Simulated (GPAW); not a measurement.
RuRh, 2 atoms in the cell. It takes space group P-6m2 (No. 187, hexagonal). The conventional cell has a = 2.709 Å, b = 2.709 Å, c = 4.298 Å, α = 90.00°, β = 90.00°, γ = 120.00°. Around Rh (site symmetry -6m2) lie 6 Ru at 2.66 Å and 6 Rh at 2.71 Å. Ru (site symmetry -6m2) has 6 Rh at 2.66 Å and 6 Ru at 2.71 Å as nearest neighbours. The cell comes from a database or a generator and needn't be the stable form of this composition.

| Property | Result |
| --- | --- |
| Program | GPAW 26.7.0 |
| Task | equation of state |
| Functional | r2SCAN |
| Potentials or basis | GPAW PAW data sets (gpaw-data 1.2.1) |
| Cutoff | 600 eV |
| Basis | pw |
| k mesh | 9 × 9 × 5 |
| Occupations | fermi-dirac, width 0.05 eV |
| Spin | no spin polarisation |
| Maxiter | 150 |
| Eos scales | [0.94, 0.96, 0.98, 1.0, 1.02, 1.04, 1.06] |

Potentials or basis: GPAW PAW data sets (gpaw-data 1.2.1), pw.

Launch:

```console
$ OMP_NUM_THREADS=1 python run.py
```

Hardware: 1 thread of Arm Neoverse V2, on a shared host.

Estimate the wall time of this run.

It took 5 min on 1 thread of Arm Neoverse V2 (shared host), peak memory 1.3 GiB. Counts: scf iterations 85, plane waves 872, bands 29, k points 36.
